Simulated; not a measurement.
The system is TaB2Mo.

```xyz
4
Lattice="3.1220 0.0000 0.0000 0.0000 1.6116 4.2845 0.0000 -1.6116 4.2845" Properties=species:S:1:pos:R:3 pbc="T T T"
Ta    0.0000    0.0000    1.2510
Mo    1.5610    0.0000    7.3320
B     0.0000    0.0000    3.7679
B     1.5610    0.0000    4.7869
```

The cell comes from a database or a generator and needn't be the stable form of this composition.

A run of the program on this cell left the log below. Logs are shortened: lines on timing, memory, paths and dates and some standing lists are left out, and cuts for length are marked.

```text
Warning: RAYON_NUM_THREADS=2 ignored (pool sized by the plan → 2); use --threads N
scf.n_extra_bands = 10 over 17 filled bands (N_el = 33.0): the run solves 27 bands
Engine: dft, x86_64-unknown-linux-gnu
Pseudopotentials: kind: paw
Pseudopotential: Ta, paw, valence charge 13, recommended cutoff 420 eV (normal), Ta.paw
Pseudopotential: Mo, paw, valence charge 14, recommended cutoff 420 eV (normal), Mo.paw
Pseudopotential: B, paw, valence charge 3, recommended cutoff 420 eV (normal), B.paw
Functional definition: PBEsol
  exchange = pbesol_x
  correlation = pbesol_c
Crystal: 4 atoms, lattice volume = 43.114 Å³
Basis set: ecut = 420 eV, 841 PW (Γ), exchange–correlation on 48×64×64 points (8 copies of the dense FFT grid, shifted against one another)
Bands: 27, of which v1, the nominal top of the filled ones, is band 17 counted from 1 (16 counted from 0)
Symmetry: 4 space group operations
Space group: Amm2 (ITA 38), of the structure as read, at distance tolerance 3.5e-5 Å
k-points: 125 of 729 (time reversal used)
Non-local potential: Ta, projectors of the file, l = 0: 3, l = 1: 2, l = 2: 2, l = 3: 1
Non-local potential: Mo, projectors of the file, l = 0: 3, l = 1: 2, l = 2: 2, l = 3: 1
Non-local potential: B, projectors of the file, l = 0: 2, l = 1: 2, l = 2: 1
PAW form: soft (Blöchl's): semilocal exchange-correlation on the pseudo side does not see the compensation charge
PAW frozen core: Ta, regenerated for the run's functional, and the local potential with it (the file was generated under x = pbe(κ = 0.804, μ = 0.2195149727645171), c = pbe(β = 0.06672455060314922))
PAW frozen core: Mo, regenerated for the run's functional, and the local potential with it (the file was generated under x = pbe(κ = 0.804, μ = 0.2195149727645171), c = pbe(β = 0.06672455060314922))
PAW frozen core: B, regenerated for the run's functional, and the local potential with it (the file was generated under x = pbe(κ = 0.804, μ = 0.2195149727645171), c = pbe(β = 0.06672455060314922))
PAW one-centre angular grid: Ta, 590 points (default); XC on 64 Gauss nodes
PAW one-centre angular grid: Mo, 590 points (default); XC on 64 Gauss nodes
PAW one-centre angular grid: B, 110 points (default); XC on 64 Gauss nodes
Initial density: superposition of atomic densities (neutral atoms: chi_scale 0, normalization atom), corrected by the library's trained network
Initial wavefunctions: pseudopotential atomic-orbital guess
Functional: x = pbesol(κ = 0.804, μ = 0.12345679012345678), c = pbesol(β = 0.046)
SCF iter   1: F=—  HF=-15012.216805 eV  |F-HF|=—  |Δ(HF+E_count)|=         —  Δρ=1.02e-2  dr2=9.71e-2  ethr=1.77e-3  ⟨swp⟩=5.9  Hψ=15795  notcnv=0  defer=36
preconditioner: auto → Kerker (q_TF=auto, 2.609 Å⁻¹)  [metal: Δε(μ)=0.005 eV  Ē_g=10.126 eV  σ=0.050 eV  W_gap=0.03  n_scr=12 (ndim 8)  ℏωp=23.3 eV  f_vac=0.000  D(μ)=1.50/eV (n_scr^D=12)]
SCF iter   2: F=—  HF=-15012.205172 eV  |F-HF|=—  |Δ(HF+E_count)|=   1.16e-2  Δρ=6.03e-3  dr2=3.64e-2  ethr=2.94e-4  ⟨swp⟩=1.0  Hψ=4375  notcnv=0  defer=180
SCF iter   3: F=—  HF=-15012.198325 eV  |F-HF|=—  |Δ(HF+E_count)|=   6.85e-3  Δρ=6.98e-4  dr2=3.19e-4  ethr=1.10e-4  ⟨swp⟩=2.2  Hψ=4170  notcnv=0  defer=219
SCF iter   4: F=—  HF=-15012.198198 eV  |F-HF|=—  |Δ(HF+E_count)|=   1.27e-4  Δρ=1.20e-4  dr2=1.19e-5  ethr=9.65e-7  ⟨swp⟩=2.0  Hψ=3935  notcnv=0  defer=219
SCF iter   5: F=—  HF=-15012.198198 eV  |F-HF|=—  |Δ(HF+E_count)|=   2.08e-7  Δρ=2.85e-5  dr2=4.38e-7  ethr=3.60e-8  ⟨swp⟩=2.2  Hψ=4117  notcnv=0  defer=237
SCF iter   6: F=-15012.198198 eV  HF=-15012.198198 eV  |F-HF|=1.90e-8  |Δ(HF+E_count)|=   1.30e-7  Δρ=5.16e-6  dr2=2.43e-8  ethr=3.03e-10  ⟨swp⟩=12.1  Hψ=21004  notcnv=0
SCF 1 converged in 6 iterations: F = -15012.198198 eV  dr2 = 2.43e-8
  greatest PAW one-centre occupation: 1.000 electrons in one spin orbital (limit 2), on the Ta atom at site 0 (counted from 0), in its partial waves of l = 0
NSCF: frozen V_eff on 170 k-points
SCF converged after 6 iterations
Free energy (F): -15012.198198 eV
Harris-Foulkes:  -15012.198198 eV  (|F-HF|=1.90e-8)
Internal energy: -15012.185803 eV  (E = F + TS)
E sigma→0 (E₀):  -15012.192000 eV
Entropy (-TS):   -0.012395 eV (-3.099 meV/atom)
Fermi energy:    19.551501 eV
--- Per-component energies (eV) ---
  E_band       = -115.751605
  E_kinetic    = 908.597576
  E_local      = -1397.542866  (includes V_loc(G=0)·N_el)
  E_nonlocal   = 183.579035
  E_hartree    = 484.246374
  E_xc         = -466.432683
  E_vxc        = -512.502994  (∫ρ·V_xc dr)
  E_paw        = -11567.668315  (= ΣΔE_a)
  E_vpaw       = -266.377075  (= ΣTr[D̂ρ^β])
  E_aug_tail   = 0.000191  (compensation charges beyond the density's cutoff)
  E_ewald      = -3157.417483
  E_core_change = 0.452368  (= ΣΔE_core)
  E_smearing   = -0.012395  (= −TS)
  E_closure    = 0.000000  (closes the sum)
  Σ components = -15012.198198   (vs F -15012.198198, Δ=0.00e0)
--- Forces (eV/Å), atoms counted from 1 ---
  atom   1  Ta     0.00000000     0.00000000     0.02133783
  atom   2  Mo     0.00000000     0.00000000     0.00243758
  atom   3  B      0.00000000     0.00000000    -0.02004304
  atom   4  B      0.00000000     0.00000000    -0.00364797
  max |Σ_I F_I| component: 8.44e-5 eV/Å
--- Stress (GPa, compression-positive) ---
       -4.647672       0.000000       0.000000
        0.000000      -4.298498       0.000000
        0.000000       0.000000      -4.451008
  P = ⅓ Tr σ = -4.4657 GPa (-44.657 kbar)
--- Band table (eV; the first three rows and the last of 125) ---
  k-point 0: bands = ["-48.3438", "-41.6852", "-16.0269", "-15.7989", "-15.7335", "-14.8311", "-14.8261", "-14.6965", "6.6806", "11.6738", "14.9666", "15.5838", "15.6147", "15.8297", "17.7158", "18.9590", "19.4224", "19.6851", "21.2621", "21.9914", "22.5242", "24.0610", "24.3653", "27.1807", "27.2355", "27.4302", "28.1654"]
  k-point 1: bands = ["-48.3424", "-41.6834", "-16.0186", "-15.8318", "-15.7261", "-14.8811", "-14.8118", "-14.6979", "6.8977", "11.8345", "14.1933", "15.1588", "15.8337", "16.8127", "17.9402", "18.5690", "18.8116", "19.5369", "21.0048", "22.6290", "23.1649", "23.4360", "24.9620", "26.7625", "26.9486", "27.6336", "28.2532"]
  k-point 2: bands = ["-48.3387", "-41.6788", "-16.0057", "-15.9077", "-15.7073", "-14.9619", "-14.8181", "-14.7016", "7.4701", "12.1524", "13.2671", "15.4204", "15.6204", "17.1141", "17.9130", "18.2583", "18.9742", "19.2143", "20.3348", "22.6692", "23.3632", "24.2048", "25.1955", "26.0917", "27.0573", "28.2387", "28.8170"]
  k-point 124: bands = ["-48.3249", "-41.6609", "-16.1188", "-15.9999", "-15.7831", "-14.9284", "-14.8658", "-14.8026", "9.6900", "10.6508", "13.8763", "14.6005", "16.2997", "16.3207", "17.5992", "17.6962", "17.9239", "19.0863", "21.0111", "21.5540", "21.8751", "23.8057", "27.2433", "28.1843", "29.6756", "29.9669", "30.8514"]
```

Q: What input gives this log?

A: Band structure with PBEsol, no spin polarisation. The files as run (others can give the same):

input.yaml
```yaml
crystal:
  lattice:
    - [3.12204691, 0.0, 0.0]
    - [0.0, 1.61160444, 4.28445378]
    - [0.0, -1.61160444, 4.28445378]
  atoms:
    - { symbol: Ta, position: [0.0, 0.14599676, 0.14599676] }
    - { symbol: Mo, position: [0.5, 0.85565314, 0.85565314] }
    - { symbol: B, position: [0.0, 0.43971801, 0.43971801] }
    - { symbol: B, position: [0.5, 0.55863209, 0.55863209] }
hamiltonian:
  xc: pbesol
  pseudopotentials: { kind: paw }
kpoints:
  mp_grid: { grid: [9, 9, 9] }
  band_path:
    path:
      - [[0.0, 0.0, 0.0], [0.0, 0.2853725195, -0.2853725195], [0.0, 0.0, -0.5], [-0.5, 0.0, -0.5], [-0.5, 0.2853725195, -0.2853725195], [-0.5, 0.0, 0.0], [0.0, 0.0, 0.0], [0.0, -0.5, -0.5], [0.0, -0.2853725195, -0.7146274805], [-0.5, -0.2853725195, -0.7146274805], [-0.5, -0.5, -0.5], [0.0, -0.5, -0.5]]
      - [[-0.5, 0.0, 0.0], [-0.5, -0.5, -0.5]]
    npoints: 14
scf:
  occupations: { method: fermi_dirac, width: 0.05 }
  n_extra_bands: 10
output:
  forces: true
  stress: true
  eigenvalues: true
  fatbands: true
  write_density: true
  write_potential: true
  elf: true
  volumetric_format: npy
```

Potentials or basis: built-in PAW.
The run is started by
```console
$ dft run input.yaml --threads 2 --pin off --max-ram 5632MiB --backend cpu --events-out ev --progress --plain --runs-dir out
```

Caveat: spin-orbit coupling is left out, which moves the levels of the heavy elements; the PAW data sets come from PBE, with cores solved anew for the run's functional, which leaves a small shift of forces and pressure.

Cost: the PBEsol band structure behind this (4 atoms in its input) took 6.8 s of wall time on 2 threads of Intel Xeon 6975P-C (Granite Rapids), with a peak memory of 0.54 GiB. The host was shared with other jobs. The program was a development build.
